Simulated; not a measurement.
# MnPt: altered inputs and their outcomes

Aim, for MnPt: alter the input in ways that users do by mistake, and trace each outcome to its cause.

Method: DFT PBE, scalar-relativistic, plane waves, PAW.

2 further runs of the same task are left out: 1 that didn't finish, 1 set aside as unsound or not needed.

### 1 Starting point

The structure is tetragonal, space group P4/mmm (No. 123). The conventional cell has a = 2.830 Å, b = 2.830 Å, c = 3.660 Å, α = 90.00°, β = 90.00°, γ = 90.00°. Mn (site symmetry 4/mmm) is surrounded by 8 Pt at 2.71 Å and 4 Mn at 2.83 Å. Pt (site symmetry 4/mmm) is surrounded by 8 Mn at 2.71 Å and 4 Pt at 2.83 Å.

Coordinates:

```cif
data_structure
_symmetry_space_group_name_H-M 'P4/mmm'
_symmetry_Int_Tables_number 123
_cell_length_a 2.8300
_cell_length_b 2.8300
_cell_length_c 3.6600
_cell_angle_alpha 90.000
_cell_angle_beta 90.000
_cell_angle_gamma 90.000
_cell_volume 29.31
loop_
_atom_site_label
_atom_site_type_symbol
_atom_site_symmetry_multiplicity
_atom_site_Wyckoff_symbol
_atom_site_fract_x
_atom_site_fract_y
_atom_site_fract_z
_atom_site_occupancy
Mn1 Mn 1 a 0.00000 0.00000 0.00000 1
Pt1 Pt 1 d 0.50000 0.50000 0.50000 1
```

Source of the structure: the Crystallography Open Database. It is taken as it stands there.

### 2 The base input

input.yaml reads:

```yaml
crystal:
  lattice:
    - [2.83, 0.0, 0.0]
    - [0.0, 2.83, 0.0]
    - [0.0, 0.0, 3.66]
  atoms:
    - { symbol: Mn, position: [0.0, 0.0, 0.0], spin: 4.05 }
    - { symbol: Pt, position: [0.5, 0.5, 0.5], spin: 0.42 }
basis:
  ecutwfc: 420
kpoints:
  mp_grid: { grid: [14, 14, 12] }
hamiltonian:
  xc: pbe
scf:
  occupations: { method: gaussian, width: 0.1 }
output:
  forces: true
  stress: true
  eigenvalues: true
  populations: true
  write_density: true
  write_potential: true
  elf: true
  volumetric_format: npy
magnetization:
  spin_polarized: true
```

Its results, from an earlier run: -8211.2303 eV/atom at zero smearing, pressure 4.70 GPa, largest force 0.000 eV/Å, no gap on the mesh, site moments Mn +3.75, Pt +0.39 μB, in 11 SCF cycles and 31 s.


### 3 Trial 1: an altered input

input.yaml reads:

```yaml
crystal:
  lattice:
    - [2.83, 0.0, 0.0]
    - [0.0, 2.83, 0.0]
    - [0.0, 0.0, 3.66]
  atoms:
    - { symbol: Mn, position: [0.0, 0.0, 0.0], spin: 4.13 }
    - { symbol: Pt, position: [0.5, 0.5, 0.5], spin: 0.42 }
basis:
  ecutwfc: 110
kpoints:
  mp_grid: { grid: [14, 14, 12] }
hamiltonian:
  xc: pbe
scf:
  occupations: { method: gaussian, width: 0.1 }
  max_iter: 90
output:
  forces: true
  stress: true
  eigenvalues: true
  populations: true
magnetization:
  spin_polarized: true
```

Run with:

```sh
dft run input.yaml --threads 1 --pin off --max-ram 2560MiB --backend cpu --events-out ev --progress --plain --runs-dir out
```

Output:

```text
Warning: basis.ecutwfc = 110 eV is below the records' recommended 420 eV, and the density's cutoff is lower with it unless basis.ecutrho_ratio is high enough to keep the records' density cutoff: compare with a run at a higher cutoff
Warning: RAYON_NUM_THREADS=1 ignored (pool sized by the plan → 1); use --threads N
Engine: dft, aarch64-unknown-linux-gnu
Pseudopotentials: kind: paw
Pseudopotential: Mn, paw, valence charge 15, recommended cutoff 420 eV (normal), Mn.paw
Pseudopotential: Pt, paw, valence charge 18, recommended cutoff 420 eV (normal), Pt.paw
Functional definition: PBE
  parameter kappa = 0.804
  parameter beta = 0.06672455060314922
  exchange = pbe_x(kappa = kappa, mu = beta*pi^2/3)
  correlation = pbe_c(beta = beta)
Crystal: 2 atoms, lattice volume = 29.313 Å³
Basis set: ecut = 110 eV, 83 PW (Γ), exchange–correlation on 20×20×30 points (8 copies of the dense FFT grid, shifted against one another)
Bands: 23, of which v1, the nominal top of the filled ones, is band 17 counted from 1 (16 counted from 0)
Symmetry: 16 space group operations
Space group: P4/mmm (ITA 123), of the structure as read, at distance tolerance 3.1e-5 Å
Magnetic group: BNS 123.339 (UNI 999), of the structure as read, at distance tolerance 3.1e-5 Å
k-points: 252 of 2352
Non-local potential: Mn, projectors of the file, l = 0: 3, l = 1: 2, l = 2: 3, l = 3: 1
Non-local potential: Pt, projectors of the file, l = 0: 3, l = 1: 2, l = 2: 2, l = 3: 1
PAW form: soft (Blöchl's): semilocal exchange-correlation on the pseudo side does not see the compensation charge
PAW one-centre angular grid: Mn, 590 points (default); XC on 64 Gauss nodes
PAW one-centre angular grid: Pt, 590 points (default); XC on 64 Gauss nodes
Initial density: superposition of atomic densities (chi_scale 0.1, normalization cell)
Starting moments: Σ|m| = 4.55 μB on 2 of 2 sites
Initial wavefunctions: pseudopotential atomic-orbital guess
Functional: x = pbe(κ = 0.804, μ = 0.2195149727645171), c = pbe(β = 0.06672455060314922)
SCF iter   1: F=—  HF=-16244.498627 eV  |F-HF|=—  |Δ(HF+E_count)|=         —  Δρ=7.68e-1 (↑7.68e-1 ↓3.87e-1)  dr2=2.43e2  dr2_m=1.88e1  M=0.103 μB ∫|m|=0.189 μB  β_m=0.30  ethr=3.10e-3  ⟨swp⟩=1.0  Hψ=38764  notcnv=0
Mixer restart at iter 1: flushing history
preconditioner: auto → none  [metal: Δε(μ)=0.010 eV  Ē_g=12.480 eV  σ=0.100 eV  W_gap=0.06  n_scr=6 (ndim 8)  ℏωp=28.3 eV  f_vac=0.000  D(μ)=1.25/eV (n_scr^D=6)  sad-step TF]
SCF iter   2: F=—  HF=-16149.939625 eV  |F-HF|=—  |Δ(HF+E_count)|=    9.46e1  Δρ=5.57e-1 (↑5.57e-1 ↓2.97e-1)  dr2=1.38e2  dr2_m=9.02e0  M=0.224 μB ∫|m|=0.257 μB  β_m=0.65  ethr=3.10e-3  ⟨swp⟩=2.7  Hψ=27745  notcnv=0  defer=762
SCF iter   3: F=—  HF=-16050.720804 eV  |F-HF|=—  |Δ(HF+E_count)|=    9.92e1  Δρ=5.50e-2 (↑5.34e-2 ↓5.50e-2)  dr2=2.28e0  dr2_m=1.25e-2  M=0.019 μB ∫|m|=0.031 μB  β_m=0.76  ethr=3.10e-3  ⟨swp⟩=3.9  Hψ=36783  notcnv=0  defer=741
SCF iter   4: F=—  HF=-16055.647194 eV  |F-HF|=—  |Δ(HF+E_count)|=    4.93e0  Δρ=1.62e-2 (↑1.62e-2 ↓1.59e-2)  dr2=3.39e-1  dr2_m=2.56e-3  M=0.018 μB ∫|m|=0.022 μB  β_m=0.80  ethr=3.10e-3  ⟨swp⟩=2.2  Hψ=21649  notcnv=0  defer=718
SCF iter   5: F=—  HF=-16057.133483 eV  |F-HF|=—  |Δ(HF+E_count)|=    1.49e0  Δρ=1.42e-2 (↑1.15e-2 ↓1.42e-2)  dr2=1.86e-1  dr2_m=9.56e-4  M=0.004 μB ∫|m|=0.007 μB  β_m=0.78  ethr=1.03e-3  ⟨swp⟩=2.1  Hψ=20727  notcnv=0  defer=718
SCF iter   6: F=—  HF=-16057.561576 eV  |F-HF|=—  |Δ(HF+E_count)|=   4.28e-1  Δρ=5.25e-3 (↑4.11e-3 ↓5.25e-3)  dr2=2.33e-2  dr2_m=2.01e-4  M=0.002 μB ∫|m|=0.005 μB  β_m=0.85  ethr=5.65e-4  ⟨swp⟩=2.1  Hψ=17169  notcnv=0  defer=712
SCF iter   7: F=—  HF=-16057.652713 eV  |F-HF|=—  |Δ(HF+E_count)|=   9.11e-2  Δρ=1.61e-3 (↑1.26e-3 ↓1.61e-3)  dr2=3.12e-3  dr2_m=1.60e-5  M=0.001 μB ∫|m|=0.004 μB  β_m=0.87  ethr=7.06e-5  ⟨swp⟩=2.0  Hψ=15835  notcnv=0  defer=710
SCF iter   8: F=—  HF=-16057.661916 eV  |F-HF|=—  |Δ(HF+E_count)|=   9.20e-3  Δρ=3.73e-4 (↑3.59e-4 ↓3.73e-4)  dr2=2.50e-4  dr2_m=1.25e-7  M=0.000 μB ∫|m|=0.004 μB  β_m=0.93  ethr=9.45e-6  ⟨swp⟩=2.0  Hψ=14954  notcnv=0  defer=708
SCF iter   9: F=—  HF=-16057.662574 eV  |F-HF|=—  |Δ(HF+E_count)|=   6.58e-4  Δρ=1.34e-4 (↑1.34e-4 ↓1.34e-4)  dr2=3.77e-5  dr2_m=1.72e-9  M=0.000 μB ∫|m|=0.004 μB  β_m=0.97  ethr=7.58e-7  ⟨swp⟩=2.0  Hψ=15608  notcnv=0  defer=708
SCF iter  10: F=—  HF=-16057.674421 eV  |F-HF|=—  |Δ(HF+E_count)|=   1.18e-2  Δρ=2.12e-4 (↑6.52e-5 ↓2.12e-4)  dr2=7.95e-6  dr2_m=2.72e-6  M=0.001 μB ∫|m|=0.001 μB  β_m=0.98  ethr=1.14e-7  ⟨swp⟩=2.3  Hψ=19763  notcnv=0  defer=708
SCF iter  11: F=—  HF=-16057.674422 eV  |F-HF|=—  |Δ(HF+E_count)|=   1.29e-6  Δρ=1.84e-4 (↑5.47e-5 ↓1.84e-4)  dr2=5.31e-6  dr2_m=2.12e-6  M=0.001 μB ∫|m|=0.001 μB  β_m=0.99  ethr=2.41e-8  ⟨swp⟩=1.0  Hψ=11785  notcnv=0  defer=708
SCF iter  12: F=—  HF=-16057.674432 eV  |F-HF|=—  |Δ(HF+E_count)|=   9.59e-6  Δρ=6.38e-5 (↑2.11e-5 ↓6.38e-5)  dr2=1.11e-6  dr2_m=2.27e-7  M=0.000 μB ∫|m|=0.000 μB  β_m=1.00  ethr=1.61e-8  ⟨swp⟩=2.0  Hψ=14002  notcnv=0  defer=708
SCF iter  13: F=—  HF=-16057.674433 eV  |F-HF|=—  |Δ(HF+E_count)|=   1.14e-6  Δρ=1.91e-5 (↑6.49e-6 ↓1.91e-5)  dr2=8.42e-8  dr2_m=2.11e-8  M=-0.000 μB ∫|m|=0.000 μB  β_m=0.98  ethr=3.37e-9  ⟨swp⟩=2.0  Hψ=15744  notcnv=0  defer=708
SCF iter  14: F=—  HF=-16057.674433 eV  |F-HF|=—  |Δ(HF+E_count)|=   1.28e-7  Δρ=5.77e-7 (↑4.27e-7 ↓5.77e-7)  dr2=1.21e-10  dr2_m=2.10e-11  M=0.000 μB ∫|m|=0.000 μB  β_m=0.99  ethr=2.55e-10  ⟨swp⟩=2.1  Hψ=15395  notcnv=0  defer=708
SCF iter  15: F=-16057.674433 eV  HF=-16057.674433 eV  |F-HF|=4.73e-11  |Δ(HF+E_count)|=  6.58e-10  Δρ=2.36e-7 (↑2.01e-7 ↓2.36e-7)  dr2=6.78e-11  dr2_m=8.00e-13  M=0.000 μB ∫|m|=0.000 μB  ethr=1.00e-12  ⟨swp⟩=4.9  Hψ=39413  notcnv=0
SCF 1 converged in 15 iterations: F = -16057.674433 eV  dr2 = 6.78e-11
the search or the solves at the SCF's close seem to have found levels that the self-consistency loop had missed (the run counts 3). By its estimate they hold under 1e-12 electrons; where the run keeps them, the occupations were computed again with them
WARN: the starting moments were not kept: the SCF closed with an absolute magnetisation of 7.9e-7 μB, where they sum to 4.55 μB in size (2 sites). That is at most 0.1 of that sum. Measured as dr2_m measures the in/out step, that magnetisation stands 1.8e-13 eV from none, at or under the dr2_threshold of 1.0e-7 eV: it is no larger than a step whose dr2_m would equal this threshold. The system may hold no moment; this SCF shows only that its start led to no more than that. To try another start: raise the starting moments (crystal.atoms[].spin, magnetization.per_species, magnetization.initial_magnetization, or on a non-collinear deck that types none of these the spinor_matrix: blocks that start its atoms; where the total moment is fixed, keep their sum and leave initial_magnetization as it is; typed ones take the place of any that the run laid by itself, positive ones on a crystal's lanthanoids without a Hubbard term where scf.initial_density.shell_occupations: [] is typed) or, if the notice of its spin-set hold's release reads "site moments contracting" or "site moments show no strong build", lengthen the hold (scf.mixing.spin_hold: { on: { confirm: 4 } }). Each may lead to a state that holds a moment. A second SCF, from the converged charge density, with the starting moments and any scf.initial_density.shell_occupations laid on it anew, would have followed, and was not run: the deck does not ask for one (magnetization.retry_lost_moments is false, the default). To let it run, set magnetization.retry_lost_moments: true and run the deck again, where that key's refused combinations let it; where memory then withholds it, that run's warning says so.
SCF converged after 15 iterations
Magnetization: 0.0000 μB (16.5000 up, 16.5000 down)
Absolute magnetization: 0.0000 μB (∫|ρ↑−ρ↓|, with the PAW one-centre terms)
Spin contamination: 0.0000 ħ² per cell (⟨S²⟩ above its minimum at these occupations)
Per-site moments (μB) at R_I (Å): [(4.3574384810762437e-7, 1.1185787683205417), (-2.2101343966389856e-8, 1.1185787683205417)]
Free energy (F): -16057.674433 eV
Harris-Foulkes:  -16057.674433 eV  (|F-HF|=4.73e-11)
Internal energy: -16057.666593 eV  (E = F + TS)
E sigma→0 (E₀):  -16057.670513 eV
Entropy (-TS):   -0.007840 eV (-3.920 meV/atom)
Fermi energy:    26.249075 eV
--- Per-component energies (eV) ---
  E_band       = -574.026338
  E_kinetic    = 1119.499573
  E_local      = -2431.556411  (includes V_loc(G=0)·N_el)
  E_nonlocal   = 146.063389
  E_hartree    = 750.686611
  E_xc         = -419.165073
  E_vxc        = -508.411163  (∫ρ·V_xc dr)
  E_paw        = -10576.530589  (= ΣΔE_a)
  E_vpaw       = -400.876552  (= ΣTr[D̂ρ^β])
  E_aug_tail   = -0.118352  (compensation charges beyond the density's cutoff)
  E_ewald      = -4646.545741
  E_smearing   = -0.007840  (= −TS)
  E_closure    = 0.000000  (closes the sum)
  Σ components = -16057.674433   (vs F -16057.674433, Δ=0.00e0)
--- Forces (eV/Å), atoms counted from 1 ---
  atom   1  Mn    -0.00000000     0.00000000     0.00000000
  atom   2  Pt     0.00000000    -0.00000000     0.00000000
  max |Σ_I F_I| component: 2.52e-29 eV/Å
--- Stress (GPa, compression-positive) ---
      243.807124       0.000000       0.000000
        0.000000     243.807124       0.000000
        0.000000       0.000000     183.915178
  P = ⅓ Tr σ = 223.8431 GPa (2238.431 kbar)
--- Band table (eV; the first three rows and the last of 504) ---
  k-point 0 ↑: bands = ["-101.1545", "-85.0698", "-49.6163", "-49.6163", "-47.1828", "-47.1828", "-44.5739", "-39.5991", "10.9160", "11.4268", "12.7038", "13.6779", "17.1555", "19.5827", "19.5827", "21.4658", "24.9733", "27.1904", "28.7898", "28.7898", "30.5824", "34.1242", "34.1242"]
  k-point 1 ↑: bands = ["-101.1019", "-84.9913", "-49.5734", "-49.5734", "-47.1395", "-47.1395", "-44.5097", "-39.5169", "11.0024", "11.4497", "12.7388", "13.7005", "17.1621", "19.5790", "19.5790", "21.4812", "24.8155", "26.5658", "28.7659", "28.7659", "31.4791", "34.2353", "34.2353"]
  k-point 2 ↑: bands = ["-101.7360", "-86.0958", "-50.0337", "-50.0337", "-47.0603", "-47.0603", "-47.0295", "-42.1831", "11.2300", "11.5182", "12.8379", "15.1212", "16.9222", "17.1088", "17.1088", "18.2078", "21.5275", "24.8652", "27.7655", "27.7655", "34.5605", "34.5605", "34.8839"]
  k-point 251 ↓: bands = ["-98.9794", "-82.6980", "-43.3490", "-43.3490", "-42.6772", "-42.6772", "-42.2464", "-41.7043", "14.7933", "18.3182", "18.6961", "18.6961", "22.2368", "25.1362", "25.6464", "25.6464", "28.4909", "28.5960", "29.5302", "30.1902", "31.9895", "31.9895", "33.3336"]
--- Löwdin populations: 2 sites ---
  site symbol       q [e]    m [muB]
     0     Mn     14.0534     0.0000
     1     Pt     17.9263     0.0000
  spilling = 0.030918 (of n_electrons = 33.000000)
```

Run time: 13 s. Hardware: 1 thread of Arm Neoverse V1, shared host; peak memory 0.34 GiB.

Cause: The run ends without an error, yet its numbers are not those of the crystal and state that were meant. The fault is a cutoff far under the potentials' need. The plane waves can't represent the pseudo-wavefunctions. It gives an energy at zero smearing 182 eV per atom above the sound run's, a pressure of 223.8 GPa against 4.7 and site moments none over 0.05 μB against Mn +3.75, Pt +0.39. The cure is the recommended cutoff.

(Part 1 of 2 ends here.)
